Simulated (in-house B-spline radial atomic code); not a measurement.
**Cl¹⁰⁺: starting-point dependence of G0W0 and RPA**

Aim: see how far the highest quasi-particle level and the RPA correlation energy of Cl¹⁰⁺ depend on the orbitals that they are built on.

Program: an in-house B-spline radial atomic code, version 1. Level of theory: RPA, second order, AC-SOSEX and G0W0 (contour deformation) on a scalar-relativistic mean field, all electrons; no spin-orbit coupling, Breit or QED terms, no two-electron picture change. These are calculated values, not measurements, unless marked.

### Step 1. What is computed

* element: chlorine (Z = 17)
* charge: +10
* electrons: 7
* configuration: [He] 2s2 2p3
* Hamiltonian: scalar-relativistic (spin-free one-electron X2C), finite nucleus
* starts: Hartree-Fock, PBE, exchange-only LDA, BLYP, CAM-B3LYP

Outer shells as boxes (Hund's rule):

Cl10+
```
[He] core
2s [↑↓]
2p [↑ ][↑ ][↑ ]
```

### Step 2. Run with the Hartree-Fock start

Settings of the run:

```ini
Z = 17
electrons = 7.0
configuration = [He] 2s2 2p3
hamiltonian = x2c
method = hf
lmax = 9
rms_radius = 3.3654
spin_polarised = True
box_radius = 6.62
intervals = 66
```

Started as:

```sh
$ python run_gw.py task.json out
```

The settings of every run stand in task.json; they run in order.

Results of the run (chosen fields of its result record, rounded):

```text
{
  "status": "converged",
  "energies [hartree]": {
    "mean_field": -402.0311919,
    "exx_total": -402.0311919,
    "exchange": -19.64151885,
    "rpa": -0.36374944,
    "rpa_summed": -0.36237546,
    "direct_second_order": -0.38765939,
    "second_order_exchange": 0.18172615,
    "sosex": 0.171451
  },
  "rpa_by_multipole [hartree]": [-0.0712927, -0.203608, -0.0485395, -0.0228099, -0.00836634, -0.00378263, -0.00194951, -0.00110061, -0.000663412, -0.000241976, -2.11591e-05],
  "polarisability [bohr^3: independent particles, RPA]": [0.0441494, 0.0351845],
  "gap [hartree]": 3.745483,
  "levels [hartree]": [
    {"name": "2p up", "occ": 1, "e": -19.58575, "sx": -3.653718, "vxc": -3.653718, "sc": 0.04283349, "z": 0.9891492, "qp": -19.54341, "tail": -0.0004975928},
    {"name": "2s down", "occ": 1, "e": -20.35004, "sx": -2.450894, "vxc": -2.450894, "sc": -0.1169886, "z": 0.9876124, "qp": -20.46748, "tail": -0.0004516365},
    {"name": "2s up", "occ": 1, "e": -21.72526, "sx": -3.88379, "vxc": -3.88379, "sc": 0.2630944, "z": 0.9125808, "qp": -21.46259, "tail": -0.0004204078},
    {"name": "1s down", "occ": 1, "e": -118.275, "sx": -10.72137, "vxc": -10.72137, "sc": 0.4072057, "z": 0.9706001, "qp": -117.868, "tail": -0.0001849352},
    {"name": "2p down", "occ": 0, "e": -16.60456, "sx": -0.6177544, "vxc": -0.6177544, "sc": -0.1354446, "z": 0.9907395, "qp": -16.7405, "tail": -0.0004946893}
  ]
}
```

Wall time 1 s (1 thread, shared host).

In the record, exx_total is the Hartree-Fock functional on the start's orbitals, rpa_summed the RPA energy up to lmax and rpa the same with the tail beyond it, gap the smallest same-spin excitation energy of the start. For a level, e is the start's value, sx and sc the exchange and correlation self-energies, vxc the start's own term, z the quasi-particle weight, and qp = e + sx − vxc + sc + tail. Deeper levels of weight under 0.85 meet poles of the self-energy and are not shown.

G0W0 moves 2p↑ up by 1.15 eV, to -531.80 eV.

The largest part of the RPA energy comes from multipole 1 (56 % of the sum).

### Step 3. Run with the PBE start

Changes to the settings of step 2:

```diff
@@ -4,3 +4,3 @@
 hamiltonian = x2c
-method = hf
+method = pbe,pbe
 lmax = 9
```

Results of the run:

```text
{
  "status": "converged",
  "energies [hartree]": {
    "mean_field": -402.0637485,
    "exx_total": -402.0268077,
    "exchange": -19.61811785,
    "rpa": -0.41223817,
    "rpa_summed": -0.41085602,
    "direct_second_order": -0.45497602,
    "second_order_exchange": 0.22906357,
    "sosex": 0.20621878
  },
  "rpa_by_multipole [hartree]": [-0.0768765, -0.242211, -0.0513964, -0.0238943, -0.00860585, -0.00385382, -0.00197496, -0.00111094, -0.000668012, -0.000243318, -2.12568e-05],
  "polarisability [bohr^3: independent particles, RPA]": [0.07032, 0.048303],
  "gap [hartree]": 1.911821,
  "levels [hartree]": [
    {"name": "2p up", "occ": 1, "e": -18.43075, "sx": -3.651823, "vxc": -2.494211, "sc": 0.0801612, "z": 0.9755847, "qp": -19.50869, "tail": -0.0004924089},
    {"name": "2s down", "occ": 1, "e": -19.63034, "sx": -2.468262, "vxc": -1.740515, "sc": -0.1413018, "z": 0.9771553, "qp": -20.49984, "tail": -0.0004487601},
    {"name": "1s down", "occ": 1, "e": -114.2707, "sx": -10.69616, "vxc": -6.690975, "sc": 0.5880802, "z": 0.9571168, "qp": -117.688, "tail": -0.0001785265},
    {"name": "2p down", "occ": 0, "e": -17.71852, "sx": -0.6330023, "vxc": -1.756702, "sc": -0.1552161, "z": 0.9852452, "qp": -16.75054, "tail": -0.0004962638}
  ]
}
```

Wall time 1 s (1 thread, shared host).

G0W0 moves 2p↑ down by 29.3 eV, to -530.86 eV.

### Step 4. Run with the exchange-only LDA start

Changes to the settings of step 3:

```diff
@@ -4,3 +4,3 @@
 hamiltonian = x2c
-method = pbe,pbe
+method = lda,
 lmax = 9
```

Results of the run:

```text
{
  "status": "converged",
  "energies [hartree]": {
    "mean_field": -400.1118934,
    "exx_total": -402.0232393,
    "exchange": -19.57634909,
    "rpa": -0.41242038,
    "rpa_summed": -0.41103952,
    "direct_second_order": -0.45538451,
    "second_order_exchange": 0.22945579,
    "sosex": 0.20643501
  },
  "rpa_by_multipole [hartree]": [-0.0770805, -0.242259, -0.0513701, -0.0238686, -0.008597, -0.00384991, -0.00197297, -0.00110984, -0.000667371, -0.000243148, -2.12285e-05],
  "polarisability [bohr^3: independent particles, RPA]": [0.071307, 0.0488543],
  "gap [hartree]": 1.889283,
  "levels [hartree]": [
    {"name": "2p up", "occ": 1, "e": -18.3446, "sx": -3.648764, "vxc": -2.394852, "sc": 0.08345138, "z": 0.9739839, "qp": -19.51555, "tail": -0.0004909947},
    {"name": "2s down", "occ": 1, "e": -19.45563, "sx": -2.459913, "vxc": -1.550315, "sc": -0.1373454, "z": 0.9779818, "qp": -20.50302, "tail": -0.0004482647},
    {"name": "1s down", "occ": 1, "e": -113.7372, "sx": -10.66943, "vxc": -6.098995, "sc": 0.614828, "z": 0.9528246, "qp": -117.693, "tail": -0.0001781359},
    {"name": "2p down", "occ": 0, "e": -17.56635, "sx": -0.6314118, "vxc": -1.589851, "sc": -0.1527879, "z": 0.9850133, "qp": -16.76119, "tail": -0.0004955398}
  ]
}
```

It took 1 s on 1 thread, shared host.

Highest level 2p↑: -499.18 eV in the start, -531.05 eV after G0W0, weight 0.97.

### Step 5. Run with the BLYP start

Changes to the settings of step 4:

```diff
@@ -4,3 +4,3 @@
 hamiltonian = x2c
-method = lda,
+method = b88,lyp
 lmax = 9
```

Results of the run:

```text
{
  "status": "converged",
  "energies [hartree]": {
    "mean_field": -402.2450027,
    "exx_total": -402.0262449,
    "exchange": -19.62130733,
    "rpa": -0.4123979,
    "rpa_summed": -0.4110164,
    "direct_second_order": -0.45519706,
    "second_order_exchange": 0.2292295,
    "sosex": 0.20633579
  },
  "rpa_by_multipole [hartree]": [-0.0769862, -0.24229, -0.051388, -0.0238823, -0.0086017, -0.00385201, -0.00197404, -0.00111043, -0.000667709, -0.00024323, -2.12413e-05],
  "polarisability [bohr^3: independent particles, RPA]": [0.0703962, 0.0483482],
  "gap [hartree]": 1.908778,
  "levels [hartree]": [
    {"name": "2p up", "occ": 1, "e": -18.43427, "sx": -3.653154, "vxc": -2.500347, "sc": 0.08045853, "z": 0.9754953, "qp": -19.50711, "tail": -0.0004920823},
    {"name": "2s down", "occ": 1, "e": -19.6399, "sx": -2.468653, "vxc": -1.751387, "sc": -0.1414677, "z": 0.9770383, "qp": -20.49909, "tail": -0.0004485176},
    {"name": "1s down", "occ": 1, "e": -114.3291, "sx": -10.69758, "vxc": -6.757373, "sc": 0.5868477, "z": 0.9573386, "qp": -117.6826, "tail": -0.0001786652},
    {"name": "2p down", "occ": 0, "e": -17.73113, "sx": -0.6332141, "vxc": -1.771536, "sc": -0.1557058, "z": 0.9852094, "qp": -16.74901, "tail": -0.0004960798}
  ]
}
```

It took 1 s on 1 thread, shared host.

The 2p↑ level moves from -501.62 to -530.82 eV (weight 0.98).

### Step 6. Run with the CAM-B3LYP start

Changes to the settings of step 5:

```diff
@@ -4,3 +4,3 @@
 hamiltonian = x2c
-method = b88,lyp
+method = camb3lyp
 lmax = 9
```

Results of the run:

```text
{
  "status": "converged",
  "energies [hartree]": {
    "mean_field": -402.2168354,
    "exx_total": -402.027873,
    "exchange": -19.62498043,
    "rpa": -0.39566031,
    "rpa_summed": -0.39428101,
    "direct_second_order": -0.43022952,
    "second_order_exchange": 0.21007776,
    "sosex": 0.19308245
  },
  "rpa_by_multipole [hartree]": [-0.0754962, -0.228214, -0.0506054, -0.0235871, -0.00853882, -0.00383348, -0.0019674, -0.00110771, -0.000666481, -0.000242866, -2.12143e-05],
  "polarisability [bohr^3: independent particles, RPA]": [0.0592055, 0.0432684],
  "gap [hartree]": 2.426437,
  "levels [hartree]": [
    {"name": "2p up", "occ": 1, "e": -18.74642, "sx": -3.653292, "vxc": -2.812949, "sc": 0.06628034, "z": 0.9818576, "qp": -19.52098, "tail": -0.0004954516},
    {"name": "2s down", "occ": 1, "e": -19.87614, "sx": -2.465603, "vxc": -1.985982, "sc": -0.13356, "z": 0.9811236, "qp": -20.48977, "tail": -0.0004503384},
    {"name": "1s down", "occ": 1, "e": -115.1748, "sx": -10.70168, "vxc": -7.606215, "sc": 0.5338404, "z": 0.9647137, "qp": -117.7366, "tail": -0.0001822534},
    {"name": "2p down", "occ": 0, "e": -17.4497, "sx": -0.6304297, "vxc": -1.482806, "sc": -0.1509721, "z": 0.9871983, "qp": -16.74879, "tail": -0.0004971935}
  ]
}
```

It took 1.1 s on 1 thread, shared host.

G0W0 moves 2p↑ down by 21.1 eV, to -531.19 eV.

### Step 7. Comparison

```tsv
start	level	mean field (eV)	G0W0 (eV)	weight	RPA (hartree)	RPA+SOSEX (hartree)	α, direct RPA (bohr³)	time	miss (eV)
Hartree-Fock	2p↑	-532.96	-531.80	0.989	-0.36375	-0.19230	0.03518	1 s	+1.80
PBE	2p↑	-501.53	-530.86	0.976	-0.41224	-0.20602	0.04830	1 s	+0.859
exchange-only LDA	2p↑	-499.18	-531.05	0.974	-0.41242	-0.20599	0.04885	1 s	+1.05
BLYP	2p↑	-501.62	-530.82	0.975	-0.41240	-0.20606	0.04835	1 s	+0.816
CAM-B3LYP	2p↑	-510.12	-531.19	0.982	-0.39566	-0.20258	0.04327	1.1 s	+1.19
```

The miss is the G0W0 removal energy (the level with its sign changed) less the semi-empirical ionisation energy, 530.00 ± 0.4 eV. Times are single runs on a shared host.

### Step 8. Results

```
                                       quantity                                                                value
highest level, mean field (range over the runs)                                                -532.96 to -499.18 eV
      highest level, G0W0 (range over the runs)                                                -531.80 to -530.82 eV
                         RPA correlation energy                                           -0.4124 to -0.3637 hartree
                                      RPA+SOSEX                                           -0.2061 to -0.1923 hartree
    semi-empirical ionisation energy (2p shell)  530.00 ± 0.4 eV (NIST Atomic Spectra Database, ionization energies)
            G0W0 removal energy less that value                                                   +0.816 to +1.80 eV
```

Across the starts the mean-field level varies by 33.8 eV and the G0W0 level by 0.99 eV (2.9 % as much). Semilocal starts leave the level too high; G0W0 lowers it by 29 to 32 eV. RPA gives the most correlation on exchange-only LDA and the least on Hartree-Fock (12 % apart); over the runs it loosely follows the gap of the start, as smaller excitation energies give more correlation. The semi-empirical ionisation energy is 530.00 ± 0.4 eV; G0W0 misses it by +0.82 eV at best (on BLYP) and +1.8 eV at worst (on Hartree-Fock). Spin-orbit coupling is left out; in a half-filled shell it acts at second order, but the ion left behind splits at first order. Read as a removal energy, the bare PBE level is off by -28.5 eV (-5.4 %) and the nearest bare level, Hartree-Fock's, by +2.96 eV.
